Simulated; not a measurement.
# C₂H₈B₂: single points with varied inputs, part 2 of 2

Gaussian basis; the settings change from run to run.

## Step 7: r2SCAN/6-31++G**

Set apart from the defaults: unrestricted orbitals, rVV10 dispersion.

Contents of in.yaml:

```yaml
crystal:
  periodic: [false, false, false]
  atoms:
    - {symbol: B, position_ang: [-1.092199, 1.029959, -0.223819]}
    - {symbol: C, position_ang: [0.185918, 0.218970, 0.105212]}
    - {symbol: B, position_ang: [-0.098194, -0.526587, 1.432972]}
    - {symbol: C, position_ang: [0.844965, -0.561839, -1.023755]}
    - {symbol: H, position_ang: [-1.654381, 0.882482, -1.272497]}
    - {symbol: H, position_ang: [-1.532879, 1.811486, 0.567939]}
    - {symbol: H, position_ang: [0.817166, 1.045231, 0.502558]}
    - {symbol: H, position_ang: [-0.427965, 0.081653, 2.409274]}
    - {symbol: H, position_ang: [0.006734, -1.719256, 1.496688]}
    - {symbol: H, position_ang: [1.069751, 0.073251, -1.883964]}
    - {symbol: H, position_ang: [1.777196, -1.034265, -0.705032]}
    - {symbol: H, position_ang: [0.180889, -1.356283, -1.371576]}
basis:
  gaussian: {orbitals: "6-31++G**"}
magnetization: {spin_polarized: true, initial_magnetization: 0}
hamiltonian: {xc: {name: r2SCAN}, dispersion: rvv10}
output: {forces: true}
```

Launch:

```
dft run in.yaml --threads 2 --pin off --events-out ev --progress --plain --max-ram 4352MiB
```

What it wrote (excerpt; [...] marks lines left out):

```text
Functional definition: r2SCAN+rVV10
  name "r2SCAN+rVV10"
  cite "Furness, Kaplan, Ning, Perdew & Sun, J. Phys. Chem. Lett. 11, 8208 (2020) doi:10.1021/acs.jpclett.0c02405"
  cite "Furness, Kaplan, Ning, Perdew & Sun, J. Phys. Chem. Lett. 11, 9248 (2020) doi:10.1021/acs.jpclett.0c03077"
  cite "Vydrov & Van Voorhis, J. Chem. Phys. 133, 244103 (2010) doi:10.1063/1.3521275"
  cite "Sabatini, Gorni & de Gironcoli, Phys. Rev. B 87, 041108(R) (2013) doi:10.1103/PhysRevB.87.041108"
  cite "Ning et al., Phys. Rev. B 106, 075422 (2022) doi:10.1103/PhysRevB.106.075422"
  parent "r2scan"
[...]
1238 factors; their error is unknown
[...]
mean field -3552.34814368 eV, -130.5463864123 hartree, gradient 5.6e-5 eV, S^2 0.000000; 0 other end points of the search recorded, 0 dependent functions left out
[...]
Atom 2 at    -0.098194    -0.526587     1.432972 Å, force    -0.030695    -0.031147     0.113970 eV/Å
Atom 3 at     0.844965    -0.561839    -1.023755 Å, force     0.078200    -0.071419    -0.114267 eV/Å
Atom 4 at    -1.654381     0.882482    -1.272497 Å, force    -0.018176    -0.022685    -0.047198 eV/Å
Atom 5 at    -1.532879     1.811486     0.567939 Å, force    -0.018756     0.034373     0.028680 eV/Å
Atom 6 at     0.817166     1.045231     0.502558 Å, force     0.036039     0.063302     0.037946 eV/Å
Atom 7 at    -0.427965     0.081653     2.409274 Å, force    -0.010761     0.021835     0.041936 eV/Å
Atom 8 at     0.006734    -1.719256     1.496688 Å, force     0.001503    -0.053446    -0.014410 eV/Å
Atom 9 at     1.069751     0.073251    -1.883964 Å, force     0.023828     0.058184    -0.094205 eV/Å
Atom 10 at     1.777196    -1.034265    -0.705032 Å, force     0.095845    -0.054523     0.025882 eV/Å
Atom 11 at     0.180889    -1.356283    -1.371576 Å, force    -0.067487    -0.075522    -0.030450 eV/Å
Dipole moment:     0.161821     0.033440    -0.065725 e Å
```

It took 11 s on 2 threads of Arm Neoverse V1, shared host; peak memory 0.41 GiB.

Largest force 0.156 eV/Å, dipole 0.85 D, ⟨S²⟩ 0.000.

## Step 8: PBE0-DH/ANO-RCC-VTZP

This run has atoms shaken by 0.15 Å, a point charge of 2.00 e beside it, high accuracy, the search for lower states set to off.

Contents of in.yaml:

```yaml
crystal:
  periodic: [false, false, false]
  atoms:
    - {symbol: B, position_ang: [-0.845203, 0.932802, -0.191318]}
    - {symbol: C, position_ang: [0.395219, 0.079862, 0.335159]}
    - {symbol: B, position_ang: [0.061903, -0.366372, 1.597880]}
    - {symbol: C, position_ang: [1.267174, -0.463251, -1.239898]}
    - {symbol: H, position_ang: [-1.780821, 0.722151, -1.324519]}
    - {symbol: H, position_ang: [-1.421606, 1.998018, 0.695834]}
    - {symbol: H, position_ang: [0.818572, 1.197955, 0.388158]}
    - {symbol: H, position_ang: [-0.485924, 0.260914, 2.543759]}
    - {symbol: H, position_ang: [0.199863, -1.539081, 1.361293]}
    - {symbol: H, position_ang: [1.109388, 0.039214, -2.082619]}
    - {symbol: H, position_ang: [1.652272, -0.921445, -1.127156]}
    - {symbol: H, position_ang: [0.423955, -1.262772, -1.350019]}
basis:
  gaussian: {orbitals: ANO-RCC-VTZP, point_charges: [{charge: 2.00, position_ang: [6.134, -0.580, 0.200]}]}
hamiltonian: {xc: {name: PBE0-DH}}
accuracy: high
scf: {lower_state_search: off}
```

Same command.

What it wrote (excerpt; [...] marks lines left out):

```text
Functional definition: PBE0-DH
  name "PBE0-DH"
  cite "Brémond & Adamo, J. Chem. Phys. 135, 024106 (2011) doi:10.1063/1.3604569"
  cite "Perdew, Burke & Ernzerhof, Phys. Rev. Lett. 77, 3865 (1996) doi:10.1103/PhysRevLett.77.3865"
[...]
4500 factors; integrals over basis functions are off by at most 2.8e-9 eV
[...]
mean field -3534.60165974 eV, -129.8942151564 hartree, gradient 9.6e-8 eV, S^2 0.000000; 0 other end points of the search recorded, 0 dependent functions left out
4 core orbitals not correlated: weight in the atoms' cores, before any rotation towards them, 1.000 or more for the frozen orbitals, at most 0.000 for the correlated occupied ones
reference -3534.60166328 eV, -129.8942152864 hartree; 11, 11 occupied and 217, 217 virtual orbitals, 4500 factors
second order -19.80169625 eV of doubles, -0.00000000 eV of singles
Total energy: -3537.07687531 eV, -129.9851776508 hartree
Relativity: scalar
Checks for a lower state left out: stability, starts, cluster_reference, orbital_swaps, neighbouring_geometries, increment
```

Run time: 1.9 min. Hardware: 2 threads of Arm Neoverse V1, shared host; peak memory 1.4 GiB.

## Step 9: wB97X/def2-TZVPP

Contents of in.yaml:

```yaml
crystal:
  periodic: [false, false, false]
  atoms:
    - {symbol: B, position_ang: [-1.092199, 1.029959, -0.223819]}
    - {symbol: C, position_ang: [0.185918, 0.218970, 0.105212]}
    - {symbol: B, position_ang: [-0.098194, -0.526587, 1.432972]}
    - {symbol: C, position_ang: [0.844965, -0.561839, -1.023755]}
    - {symbol: H, position_ang: [-1.654381, 0.882482, -1.272497]}
    - {symbol: H, position_ang: [-1.532879, 1.811486, 0.567939]}
    - {symbol: H, position_ang: [0.817166, 1.045231, 0.502558]}
    - {symbol: H, position_ang: [-0.427965, 0.081653, 2.409274]}
    - {symbol: H, position_ang: [0.006734, -1.719256, 1.496688]}
    - {symbol: H, position_ang: [1.069751, 0.073251, -1.883964]}
    - {symbol: H, position_ang: [1.777196, -1.034265, -0.705032]}
    - {symbol: H, position_ang: [0.180889, -1.356283, -1.371576]}
basis:
  gaussian: {orbitals: def2-TZVPP}
hamiltonian: {xc: {name: wB97X}}
output: {forces: true}
```

Launched as before.

What it wrote (excerpt; [...] marks lines left out):

```text
Functional definition: wB97X
  name "wB97X"
  cite "Chai & Head-Gordon, J. Chem. Phys. 128, 084106 (2008) doi:10.1063/1.2834918"
  cite "Becke, J. Chem. Phys. 107, 8554 (1997) doi:10.1063/1.475007"
[...]
  # The coefficients of nought are those of the uniform gas.
[...]
      + exact_x_lr(omega)
[...]
      + integral(e_c_pw_opposite_spin*poly(b97_u_opposite, 1, cos1, cos2, cos3, cos4))
1170 factors; their error is unknown
338 factors; integrals over basis functions are off by at most 1.2e-5 eV
[...]
mean field -3556.34126497 eV, -130.6931309129 hartree, gradient 6.7e-5 eV, S^2 0.000000; 0 other end points of the search recorded, 0 dependent functions left out
[...]
reference -3556.34122490 eV, -130.6931294405 hartree; 15, 15 occupied and 221, 221 virtual orbitals, 1170 factors
Total energy: -3556.34122490 eV, -130.6931294405 hartree
[...]
Atom 2 at    -0.098194    -0.526587     1.432972 Å, force     0.001950    -0.128210     0.083517 eV/Å
Atom 3 at     0.844965    -0.561839    -1.023755 Å, force     0.049765    -0.069028    -0.094943 eV/Å
Atom 4 at    -1.654381     0.882482    -1.272497 Å, force     0.003180     0.017731     0.014680 eV/Å
Atom 5 at    -1.532879     1.811486     0.567939 Å, force     0.001914    -0.014233    -0.014540 eV/Å
Atom 6 at     0.817166     1.045231     0.502558 Å, force    -0.012809    -0.098470    -0.084666 eV/Å
Atom 7 at    -0.427965     0.081653     2.409274 Å, force     0.001963    -0.014337    -0.014523 eV/Å
Atom 8 at     0.006734    -1.719256     1.496688 Å, force     0.003240     0.017726     0.014722 eV/Å
Atom 9 at     1.069751     0.073251    -1.883964 Å, force    -0.007350    -0.032138     0.038301 eV/Å
Atom 10 at     1.777196    -1.034265    -0.705032 Å, force    -0.041637     0.021579    -0.018778 eV/Å
Atom 11 at     0.180889    -1.356283    -1.371576 Å, force     0.023618     0.027291     0.011465 eV/Å
Dipole moment:     0.146632     0.032973    -0.057038 e Å
```

Wall time 14 s (2 threads of Arm Neoverse V1, shared host); peak memory 0.67 GiB.

Largest force 0.294 eV/Å, dipole 0.77 D.

## Step 10: r2SCAN/6-31G*

Set apart from the defaults: D3(BJ) with three-body dispersion.

in.yaml: that of step 9 with these lines changed.

```diff
@@ -16,4 +16,4 @@
 basis:
-  gaussian: {orbitals: def2-TZVPP}
-hamiltonian: {xc: {name: wB97X}}
+  gaussian: {orbitals: "6-31G*"}
+hamiltonian: {xc: {name: r2SCAN}, dispersion: d3bjatm}
 output: {forces: true}
```

The command is unchanged.

What it wrote (excerpt; [...] marks lines left out):

```text
Functional definition: r2SCAN
  name "r2SCAN"
  cite "Furness, Kaplan, Ning, Perdew & Sun, J. Phys. Chem. Lett. 11, 8208 (2020) doi:10.1021/acs.jpclett.0c02405"
  cite "Furness, Kaplan, Ning, Perdew & Sun, J. Phys. Chem. Lett. 11, 9248 (2020) doi:10.1021/acs.jpclett.0c03077"
  parent r2scan
[...]
976 factors; their error is unknown
[...]
mean field -3553.18824164 eV, -130.5772594429 hartree, gradient 1.2e-5 eV, S^2 0.000000; 0 other end points of the search recorded, 0 dependent functions left out
[...]
reference -3553.18824890 eV, -130.5772597097 hartree; 15, 15 occupied and 61, 61 virtual orbitals, 976 factors
Total energy: -3553.24665277 eV, -130.5794060122 hartree
Atom 0 at    -1.092199     1.029959    -0.223819 Å, force    -0.091527     0.045237    -0.012139 eV/Å
Atom 1 at     0.185918     0.218970     0.105212 Å, force     0.015174     0.079633     0.065958 eV/Å
Atom 2 at    -0.098194    -0.526587     1.432972 Å, force    -0.032954    -0.046321     0.085649 eV/Å
Atom 3 at     0.844965    -0.561839    -1.023755 Å, force     0.059599    -0.053818    -0.086580 eV/Å
Atom 4 at    -1.654381     0.882482    -1.272497 Å, force    -0.038835    -0.021642    -0.066174 eV/Å
Atom 5 at    -1.532879     1.811486     0.567939 Å, force    -0.025770     0.057502     0.042713 eV/Å
Atom 6 at     0.817166     1.045231     0.502558 Å, force     0.055665     0.070807     0.033238 eV/Å
Atom 7 at    -0.427965     0.081653     2.409274 Å, force    -0.011403     0.034987     0.066587 eV/Å
Atom 8 at     0.006734    -1.719256     1.496688 Å, force    -0.001855    -0.079505    -0.004539 eV/Å
Atom 9 at     1.069751     0.073251    -1.883964 Å, force     0.031470     0.083994    -0.123827 eV/Å
Atom 10 at     1.777196    -1.034265    -0.705032 Å, force     0.129863    -0.070000     0.040215 eV/Å
Atom 11 at     0.180889    -1.356283    -1.371576 Å, force    -0.089427    -0.100874    -0.041100 eV/Å
Dipole moment:     0.164671     0.033481    -0.067399 e Å
```

Run time: 2.6 s. Hardware: 2 threads of Arm Neoverse V1, shared host; peak memory 0.41 GiB.

Largest force 0.153 eV/Å, dipole 0.87 D.

## Step 11: The runs in one table

```tsv
level	charge	multiplicity	geometry	functions	energy (eV)	time
r2SCANh/6-31G	0	1	relaxed	52	-3552.329	1.9 s
wB97M-V/def2-mTZVP	1	2	relaxed	100	-3543.379	31 s
CCSD(T)/def2-SVPD	0	1	shaken	144	-3541.565	17 s
BHLYP/def2-mTZVPP	0	1	relaxed	116	-3554.945	3.3 s
RPA/x2c-TZVPPall	0	1	scaled	236	-3552.196	6.5 s
r2SCAN/6-31++G**	0	1	relaxed	124	-3552.348	11 s
PBE0-DH/ANO-RCC-VTZP	0	1	shaken, point charge	232	-3537.077	1.9 min
wB97X/def2-TZVPP	0	1	relaxed	236	-3556.341	14 s
r2SCAN/6-31G*	0	1	relaxed	76	-3553.247	2.6 s
```

## Step 12: What came out

This closing draws on all 2 parts.

```
                                         quantity                          value
                                             runs                              9
                                         quickest           r2SCANh/6-31G, 1.9 s
                                          slowest  PBE0-DH/ANO-RCC-VTZP, 1.9 min
spread of total energies, same state and geometry                         4.0 eV
                  dipole, same state and geometry                 0.77 to 0.87 D
```

**Reading.** Run time spans a factor of 60, from r2SCANh/6-31G to PBE0-DH/ANO-RCC-VTZP. The jobs differ in tasks and options as well as level. At the PBE0-D4/def2-TZVP geometry and in the same state, runs without warnings or point charges leave forces up to 0.31 eV/Å (r2SCANh/6-31G). At that geometry and state the dipole changes by 13 % between the lowest and highest value.
